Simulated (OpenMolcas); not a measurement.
# Ag³⁺ among point charges: CASSCF and CASPT2 levels and susceptibility

Aim: the splitting of the states of Ag³⁺ in the field of 5 point charges, its lowest levels with spin-orbit coupling and its magnetic susceptibility.

Program: OpenMolcas 26.06. Level of theory: state-averaged CASSCF and CASPT2, spin-orbit coupling by RASSI with atomic mean-field integrals. These are calculated values, not measurements, unless marked.

## Step 1: The system

| Quantity | Value |
| --- | --- |
| Species | Ag³⁺ (silver, Z = 47, 44 electrons) |
| Basis | ANO-RCC-VDZP [6s5p3d1f], 43 functions |
| Scalar Hamiltonian | DKH2, point nucleus |
| Inactive shells | 1s 2s 2p 3s 3p 3d 4s 4p |
| Active space | 8 electrons in 5 orbitals (4d) |
| Some configurations of this space | 4d⁸ |
| Orbitals | optimised for each spin and parity, averaged over all roots |

The outer shells:

4d8
```
4d [↑↓][↑↓][↑↓][↑ ][↑ ]
```

The ion sits among 5 point charges of -1.3 e arranged as a trigonal bipyramid (D3h), 2.08 Å from the ion, with the axial distance 2.246 Å.

Each step is its own input file, run in one work folder so that later steps find the files of earlier ones. Labels, J, g values, rates, χT and fits are worked out afterwards by a script from the matrices that RASSI stores.

## Step 2: One- and two-electron integrals

File a.inp:

```
&GATEWAY
Coord
1

Ag 0.0 0.0 0.0
Basis=ANO-RCC-VDZP
Group=NoSym
NoMove
AngMom=0.0 0.0 0.0
AMFI
XField
5 Angstrom 0
2.080000 0.000000 0.000000 -1.300000
-1.040000 1.801333 0.000000 -1.300000
-1.040000 -1.801333 0.000000 -1.300000
0.000000 0.000000 2.246400 -1.300000
0.000000 0.000000 -2.246400 -1.300000
&SEWARD
```

Output:

```text
Basis set label: AG.ANO-RCC...6S5P3D1F.

      Electronic valence basis set:
      ------------------
      Associated Effective Charge  47.000000 au
      Associated Actual Charge     47.000000 au
      Nuclear Model: Point charge

      Shell  nPrim  nBasis  Cartesian Spherical Contaminant
         s      21       6        X
         p      18       5        X
         d      13       3                 X
         f       6       1                 X
                  Relativistic Douglas-Kroll-Hess integrals:
                    - DKH order of Hamiltonian: 2
                    - DKH order of Properties : 0
                  Atomic mean-field integrals
```

## Step 3: CASSCF: triplets, 10 roots

File a.inp:

```
&RASSCF
FileOrb=start.orb
Symmetry=1
Spin=3
nActEl=8 0 0
Inactive=18
Ras2=5
CIRoot=10 10 1
SDav=10
CIMx=300
Iter=120 100
PrWF=0.3
OrbListing=Nothing
MaxOrb=0
>>> COPY $Project.JobIph JOB001
```

start.orb holds the contracted functions of the basis, ordered by shell, or the orbitals of the step before.

Output:

```text
Wave function specifications:
      -----------------------------

      Number of closed shell electrons          36
      Number of electrons in active shells       8
      Max number of holes in RAS1 space          0
      Max nr of electrons in RAS3 space          0
      Number of inactive orbitals               18
      Number of active orbitals                  5
      Number of secondary orbitals              20
      Spin quantum number                      1.0
      State symmetry                             1
Orbital specifications:
      -----------------------

      Symmetry species                           1
                                                 a
      Frozen orbitals                            0
      Inactive orbitals                         18
      Active orbitals                            5
      RAS1 orbitals                              0
      RAS2 orbitals                              5
      RAS3 orbitals                              0
      Secondary orbitals                        20
      Deleted orbitals                           0
      Number of basis functions                 43
      Number of CSFs                            10
      Number of root(s) required                10
      Iter CI   SX   CI       RASSCF       Energy    max ROT     max BLB   max BLB  Level Ln srch  Step   QN
          iter iter root      energy       change     param      element    value   shift minimum  type update
 Nr of preliminary CI iterations:   1
      Total energies have been shifted. Add                -5000.00 au
        1   1    7    0  -314.19343254    0.00E+00   1.28E-01*  21  34 1  5.05E-01*  0.00   0.00    SX    NO
        2   1    7    0  -314.42093106   -2.27E-01*  4.42E-02   17  30 1  2.06E-01*  0.00   0.00    SX    NO
        3   1    7    0  -314.44532841   -2.44E-02*  2.54E-02   21  34 1  8.57E-02*  0.00   0.00    SX    NO
        4   1    7    0  -314.45181585   -6.49E-03*  1.38E-02   17  30 1  4.76E-02*  0.00   0.00    SX    NO
        5   1    6    0  -314.45367213   -1.86E-03*  4.80E-03   18  31 1 -2.57E-02*  0.00   0.64    QN   YES
        6   1    5    0  -314.45449637   -8.24E-04*  1.43E-04   21  34 1  6.96E-04*  0.00   1.03    QN   YES
        7   1    4    0  -314.45449695   -5.81E-07*  2.01E-05   23  26 1  3.59E-05   0.00   1.01    QN   YES
        8   1    4    0  -314.45449696   -3.05E-09  -6.92E-06   23  26 1  9.18E-06   0.00   1.33    QN   YES
      Convergence after  8 iterations
        9   1    4    0  -314.45449696   -2.10E-10  -6.92E-06   18  31 1 -3.80E-07   0.00   1.33    QN   YES
      Natural orbitals and occupation numbers for root  1
      sym 1:   2.000000   2.000000   1.000000   2.000000   1.000000
      Natural orbitals and occupation numbers for root  2
      sym 1:   2.000000   1.000000   1.000000   2.000000   2.000000
      Natural orbitals and occupation numbers for root  3
      sym 1:   2.000000   1.267365   1.732635   1.732635   1.267365
::    RASSCF root number  1 Total energy:  -5314.48412868
::    RASSCF root number  2 Total energy:  -5314.48412868
::    RASSCF root number  3 Total energy:  -5314.47496734
::    RASSCF root number  4 Total energy:  -5314.47496734
::    RASSCF root number  5 Total energy:  -5314.47091092
::    RASSCF root number  6 Total energy:  -5314.47089316
::    RASSCF root number  7 Total energy:  -5314.46874715
::    RASSCF root number  8 Total energy:  -5314.40640404
::    RASSCF root number  9 Total energy:  -5314.40640403
::    RASSCF root number 10 Total energy:  -5314.40341824
```

## Step 4: CASSCF: singlets, 15 roots

File a.inp:

```
&RASSCF
FileOrb=start.orb
Symmetry=1
Spin=1
nActEl=8 0 0
Inactive=18
Ras2=5
CIRoot=15 15 1
SDav=15
CIMx=300
Iter=120 100
PrWF=0.3
OrbListing=Nothing
MaxOrb=0
>>> COPY $Project.JobIph JOB002
```

Output:

```text
Wave function specifications:
      -----------------------------

      Number of closed shell electrons          36
      Number of electrons in active shells       8
      Max number of holes in RAS1 space          0
      Max nr of electrons in RAS3 space          0
      Number of inactive orbitals               18
      Number of active orbitals                  5
      Number of secondary orbitals              20
      Spin quantum number                      0.0
      State symmetry                             1
Orbital specifications:
      -----------------------

      Symmetry species                           1
                                                 a
      Frozen orbitals                            0
      Inactive orbitals                         18
      Active orbitals                            5
      RAS1 orbitals                              0
      RAS2 orbitals                              5
      RAS3 orbitals                              0
      Secondary orbitals                        20
      Deleted orbitals                           0
      Number of basis functions                 43
      Number of CSFs                            15
      Number of root(s) required                15
      Iter CI   SX   CI       RASSCF       Energy    max ROT     max BLB   max BLB  Level Ln srch  Step   QN
          iter iter root      energy       change     param      element    value   shift minimum  type update
 Nr of preliminary CI iterations:   1
      Total energies have been shifted. Add                -5000.00 au
        1   1    5    0  -314.38392644    0.00E+00  -1.72E-03   21  34 1 -5.70E-03*  0.00   0.00    SX    NO
        2   1    6    0  -314.38398560   -5.92E-05*  6.65E-04   17  29 1 -4.00E-03*  0.00   0.00    SX    NO
        3   1    6    0  -314.38399500   -9.39E-06*  4.08E-04   17  29 1  1.68E-03*  0.00   0.00    SX    NO
        4   1    5    0  -314.38399776   -2.76E-06*  2.22E-04   17  29 1 -1.01E-03*  0.00   0.00    SX    NO
        5   1    5    0  -314.38399861   -8.54E-07*  7.98E-05   16  30 1  5.54E-04*  0.00   0.64    QN   YES
        6   1    3    0  -314.38399900   -3.84E-07* -2.84E-07   18  28 1  8.83E-07   0.00   1.00    QN   YES
        7   1    2    0  -314.38399900   -1.55E-11  -1.01E-07   18  31 1 -1.71E-07   0.00   1.01    QN   YES
      Convergence after  7 iterations
        8   1    2    0  -314.38399900   -1.82E-12  -1.01E-07   17  36 1  2.32E-08   0.00   1.01    QN   YES
      Natural orbitals and occupation numbers for root  1
      sym 1:   1.957789   1.957789   1.551208   0.982006   1.551208
      Natural orbitals and occupation numbers for root  2
      sym 1:   1.999998   1.229348   1.771788   1.227077   1.771788
      Natural orbitals and occupation numbers for root  3
      sym 1:   1.771788   2.000000   1.228209   1.228215   1.771788
::    RASSCF root number  1 Total energy:  -5314.42083831
::    RASSCF root number  2 Total energy:  -5314.41796383
::    RASSCF root number  3 Total energy:  -5314.41796383
::    RASSCF root number  4 Total energy:  -5314.41233590
::    RASSCF root number  5 Total energy:  -5314.41233590
::    RASSCF root number  6 Total energy:  -5314.38562305
::    RASSCF root number  7 Total energy:  -5314.38538690
::    RASSCF root number  8 Total energy:  -5314.38538689
::    RASSCF root number  9 Total energy:  -5314.38182876
::    RASSCF root number 10 Total energy:  -5314.38182876
::    RASSCF root number 11 Total energy:  -5314.37970907
::    RASSCF root number 12 Total energy:  -5314.37970907
::    RASSCF root number 13 Total energy:  -5314.37824417
::    RASSCF root number 14 Total energy:  -5314.37818374
::    RASSCF root number 15 Total energy:  -5314.24264678
```

## Step 5: State interaction with spin-orbit coupling

File a.inp:

```
&RASSI
NrOfJobIphs=2 10 15
1 2 3 4 5 6 7 8 9 10
1 2 3 4 5 6 7 8 9 10 11 12 13 14 15
IphNames
JOB001
JOB002
EJob
SpinOrbit
DIPRint=1.0
SOCoupling=1000.0
Subsets=2
Property=9
'ANGMOM' 1 'ANGMOM' 2 'ANGMOM' 3 'MLTPL  1' 1 'MLTPL  1' 2 'MLTPL  1' 3
'AMFI' 1 'AMFI' 2 'AMFI' 3
SOProperty=3
'ANGMOM' 1 'ANGMOM' 2 'ANGMOM' 3
```

Output:

```text
SPIN-FREE ENERGIES:
  (Shifted by EMIN (a.u.) =      -5314.4841286803)

 SF State       Relative EMIN(au)   Rel lowest level(eV)    D:o, cm**(-1)      L_eff

     1             0.0000000000        0.0000000000              0.0000         3.0
     2             0.0000000018        0.0000000498              0.0004         3.0
     3             0.0091613440        0.2492928703           2010.6826         3.0
     4             0.0091613446        0.2492928855           2010.6827         3.0
     5             0.0132177561        0.3596734664           2900.9621         3.0
     6             0.0132355241        0.3601569585           2904.8618         3.0
     7             0.0153815276        0.4185526896           3375.8551         3.0
    11             0.0632903711        1.7222187342          13890.6309         2.2
    12             0.0661648519        1.8004373402          14521.5065         2.1
    13             0.0661648532        1.8004373775          14521.5068         2.1
    14             0.0717927823        1.9535811292          15756.6944         2.0
    15             0.0717927829        1.9535811454          15756.6946         2.0
     8             0.0777246442        2.1149953152          17058.5876         1.0
     9             0.0777246454        2.1149953462          17058.5879         1.0
    10             0.0807104385        2.1962429152          17713.8937         1.0
    16             0.0985056321        2.6804748016          21619.4873         3.9
    17             0.0987417845        2.6869008363          21671.3168         4.0
    18             0.0987417856        2.6869008672          21671.3170         4.0
    19             0.1022999157        2.7837225181          22452.2363         4.0
    20             0.1022999157        2.7837225181          22452.2363         4.0
    21             0.1044196092        2.8414023182          22917.4552         3.9
    22             0.1044196092        2.8414023182          22917.4552         3.9
    23             0.1058845109        2.8812643229          23238.9640         4.0
    24             0.1059449392        2.8829086605          23252.2265         4.0
    25             0.2414818966        6.5710571590          52999.1502         0.1
     Dipole printing threshold changed to   1.00000000E+00

++ Dipole transition strengths (spin-free states):
   -----------------------------------------------
     for osc. strength at least  1.00000000E+00

  ( Max oscillator strength is only    6.0851890207616115E-006 )
--
Eigenvalues of complex Hamiltonian:
   -----------------------------------
  (Shifted by EMIN (a.u.) =      -5314.4841286803)

 SO State       Relative EMIN(au)   Rel lowest level(eV)    D:o, cm**(-1)     J-value

     1            -0.0125376381        0.0000000000              0.0000         2.8
     2            -0.0125362823        0.0000368926              0.2976         2.8
     3            -0.0102131873        0.0632515261            510.1580         3.5
     4            -0.0102131859        0.0632515644            510.1583         3.5
     5            -0.0055765417        0.1894210810           1527.7841         3.8
     6            -0.0055765412        0.1894210941           1527.7842         3.8
     7            -0.0023585232        0.2769878266           2234.0575         4.0
     8            -0.0014198125        0.3025314462           2440.0807         1.6
     9            -0.0014198125        0.3025314462           2440.0807         1.6
    10             0.0110773780        0.6425973222           5182.8969         2.3
    11             0.0110773779        0.6425973197           5182.8969         2.3
    12             0.0111806101        0.6454064109           5205.5538         2.7
    13             0.0111806104        0.6454064201           5205.5538         2.7
    14             0.0137863065        0.7163110223           5777.4380         3.0
    15             0.0157694811        0.7702759522           6212.6945         1.4
    16             0.0157854766        0.7707112121           6216.2051         1.4
    17             0.0235002521        0.9806409473           7909.4026         2.1
    18             0.0235002524        0.9806409560           7909.4027         2.1
    19             0.0243412804        1.0035264945           8093.9870         2.0
    20             0.0246595815        1.0121879099           8163.8461         1.2
    21             0.0246595817        1.0121879129           8163.8461         1.2
    22             0.0599871335        1.9734995707          15917.3475         1.1
    23             0.0599871334        1.9734995682          15917.3475         1.1
    24             0.0607642923        1.9946471406          16087.9142         2.1
    25             0.0614459424        2.0131957831          16237.5190         1.8
    26             0.0614459429        2.0131957967          16237.5192         1.8
    27             0.0823443227        2.5818696816          20824.1834         1.0
    28             0.0828139747        2.5946495645          20927.2601         2.0
    29             0.0836986235        2.6187220844          21121.4180         0.7
    30             0.0836986241        2.6187221017          21121.4182         0.7
    31             0.0842077622        2.6325764531          21233.1611         1.3
    32             0.0842077631        2.6325764775          21233.1612         1.3
    33             0.0849950770        2.6540003814          21405.9567         0.9
    34             0.0887108333        2.7551112618          22221.4709         1.9
    35             0.0887108338        2.7551112752          22221.4710         1.9
    36             0.0997974423        3.0567932604          24654.7003         3.8
    37             0.0997974434        3.0567932911          24654.7006         3.8
    38             0.1001962731        3.0676460008          24742.2336         3.8
    39             0.1031178041        3.1471449077          25383.4355         1.6
    40             0.1031178041        3.1471449078          25383.4355         1.6
    41             0.1055623470        3.2136643093          25919.9507         3.4
Weights of the five most important spin-orbit-free states for each spin-orbit state.

 SO State  Total energy (au)           Spin-free states, spin, and weights
 -------------------------------------------------------------------------------------------------------
    1        -0.012538       1 1.0  0.4489    2 1.0  0.4489    5 1.0  0.0964   24 0.0  0.0059    3 1.0  0.0000
    2        -0.012536       1 1.0  0.4489    2 1.0  0.4489    6 1.0  0.0962   23 0.0  0.0059    4 1.0  0.0000
    3        -0.010213       1 1.0  0.6233    3 1.0  0.1708    4 1.0  0.1708    5 1.0  0.0138    6 1.0  0.0138
    4        -0.010213       2 1.0  0.6233    3 1.0  0.1708    4 1.0  0.1708    5 1.0  0.0138    6 1.0  0.0138
    5        -0.005577       3 1.0  0.5261    7 1.0  0.1755    2 1.0  0.1452    1 1.0  0.1452   17 0.0  0.0068
    6        -0.005577       4 1.0  0.5261    7 1.0  0.1755    2 1.0  0.1452    1 1.0  0.1452   18 0.0  0.0068
    7        -0.002359       7 1.0  0.4544    4 1.0  0.2673    3 1.0  0.2673   16 0.0  0.0069   11 0.0  0.0039
    8        -0.001420       5 1.0  0.4964    6 1.0  0.4958   20 0.0  0.0039   19 0.0  0.0039   22 0.0  0.0000
    9        -0.001420       5 1.0  0.4964    6 1.0  0.4958   19 0.0  0.0039   20 0.0  0.0039   22 0.0  0.0000
   10         0.011077       3 1.0  0.3231    4 1.0  0.3231    2 1.0  0.3009    6 1.0  0.0227    5 1.0  0.0227
   11         0.011077       3 1.0  0.3231    4 1.0  0.3231    1 1.0  0.3009    6 1.0  0.0227    5 1.0  0.0227
   12         0.011181       7 1.0  0.3218    2 1.0  0.3006    1 1.0  0.3006    4 1.0  0.0622   14 0.0  0.0129
```

Time for these steps: 9 s (1 thread, shared host).

Spin-free states, with their symmetry labels:

| state | degeneracy | E (cm-1) | free-ion L (%) |
| --- | --- | --- | --- |
| 3E | 2 | 0 | F (100) |
| 3E | 2 | 2011 | F (100) |
| 3A1 | 1 | 2901 | F (100) |
| 3A2 | 1 | 2905 | F (100) |
| 3A2 | 1 | 3376 | F (100) |
| 1A1 | 1 | 13891 | D (93) |
| 1E | 2 | 14522 | D (95) |
| 1E | 2 | 15757 | D (99) |
| 3E | 2 | 17059 | P (100) |
| 3A2 | 1 | 17714 | P (100) |
| 1A1 | 1 | 21619 | G (93) |
| 1E | 2 | 21671 | G (99) |
| 1E | 2 | 22452 | G (100) |
| 1E | 2 | 22917 | G (95) |
| 1A1 | 1 | 23239 | G (100) |
| 1A2 | 1 | 23252 | G (100) |
| 1A1 | 1 | 52999 | S (100) |

With spin-orbit coupling:

```json
{"E (cm-1)": "0.0", "Degeneracy": "1", "Label": "A2", "2S+1": "3", "g": ""}
{"E (cm-1)": "0.3", "Degeneracy": "1", "Label": "A1", "2S+1": "3", "g": ""}
{"E (cm-1)": "510.2", "Degeneracy": "2", "Label": "E", "2S+1": "3", "g": "0.00 0.00 4.62"}
{"E (cm-1)": "1528", "Degeneracy": "2", "Label": "E", "2S+1": "3", "g": "0.00 0.00 1.77"}
{"E (cm-1)": "2234", "Degeneracy": "1", "Label": "A1", "2S+1": "3", "g": ""}
{"E (cm-1)": "2440", "Degeneracy": "2", "Label": "E", "2S+1": "3", "g": "0.00 0.00 9.98"}
{"E (cm-1)": "5183", "Degeneracy": "2", "Label": "E", "2S+1": "3", "g": "0.00 0.00 5.20"}
{"E (cm-1)": "5206", "Degeneracy": "2", "Label": "E", "2S+1": "3", "g": "0.00 0.00 1.44"}
{"E (cm-1)": "5777", "Degeneracy": "1", "Label": "A2", "2S+1": "3", "g": ""}
{"E (cm-1)": "6213", "Degeneracy": "1", "Label": "A2", "2S+1": "3", "g": ""}
{"E (cm-1)": "6216", "Degeneracy": "1", "Label": "A1", "2S+1": "3", "g": ""}
{"E (cm-1)": "7909", "Degeneracy": "2", "Label": "E", "2S+1": "3", "g": "0.00 0.00 2.82"}
{"E (cm-1)": "8094", "Degeneracy": "1", "Label": "A1", "2S+1": "3", "g": ""}
{"E (cm-1)": "8164", "Degeneracy": "2", "Label": "E", "2S+1": "3", "g": "0.00 0.00 2.35"}
{"E (cm-1)": "15917", "Degeneracy": "2", "Label": "E", "2S+1": "3", "g": "0.00 0.00 4.74"}
{"E (cm-1)": "16088", "Degeneracy": "1", "Label": "A1", "2S+1": "1", "g": ""}
{"E (cm-1)": "16238", "Degeneracy": "2", "Label": "E", "2S+1": "3", "g": "0.00 0.00 2.41"}
{"E (cm-1)": "20824", "Degeneracy": "1", "Label": "A2", "2S+1": "3", "g": ""}
{"E (cm-1)": "20927", "Degeneracy": "1", "Label": "A1", "2S+1": "3", "g": ""}
{"E (cm-1)": "21121", "Degeneracy": "2", "Label": "E", "2S+1": "3", "g": "0.00 0.00 2.79"}
{"E (cm-1)": "21233", "Degeneracy": "2", "Label": "E", "2S+1": "3", "g": "0.00 0.00 5.04"}
{"E (cm-1)": "21406", "Degeneracy": "1", "Label": "A1", "2S+1": "3", "g": ""}
{"E (cm-1)": "22221", "Degeneracy": "2", "Label": "E", "2S+1": "3", "g": "0.00 0.00 2.75"}
{"E (cm-1)": "24655", "Degeneracy": "2", "Label": "E", "2S+1": "1", "g": "0.00 0.00 2.01"}
```

Labels of spin-orbit levels are those of the rotation subgroup (D3 for D3h). Principal g values are given for doublets only; a zero marks a field direction without first-order Zeeman splitting.

Powder χT (cm³ K/mol): 1.90 at 2 K, 1.92 at 5 K, 1.94 at 10 K, 1.98 at 20 K, 2.10 at 50 K, 2.30 at 100 K, 2.49 at 150 K, 2.65 at 200 K, 2.78 at 250 K, 2.88 at 300 K.

Orbitals of the lowest block (energies include the constant potential of the surroundings):

| shell | space | energy (hartree) | mean occupation | ⟨r²⟩ (bohr²) |
| --- | --- | --- | --- | --- |
| 1s | inactive | -941.8153 | 2.000 | 0.00127 |
| 2s | inactive | -141.7132 | 2.000 | 0.0213 |
| 2p | inactive | -126.9377 | 6.000 | 0.0169 |
| 3s | inactive | -27.2232 | 2.000 | 0.154 |
| 3p | inactive | -22.2316 | 6.000 | 0.155 |
| 3d | inactive | -14.3360 | 10.000 | 0.142 |
| 4s | inactive | -4.1157 | 2.000 | 0.948 |
| 4p | inactive | -2.5643 | 6.000 | 1.12 |
| 4d | RAS2 |  | 8.000 | 1.94 |

[end of part 1 of 2]

Of two timed runs behind this, the shorter needed 4.5 s of wall time and the longer 9 s, on one thread (processor not recorded).
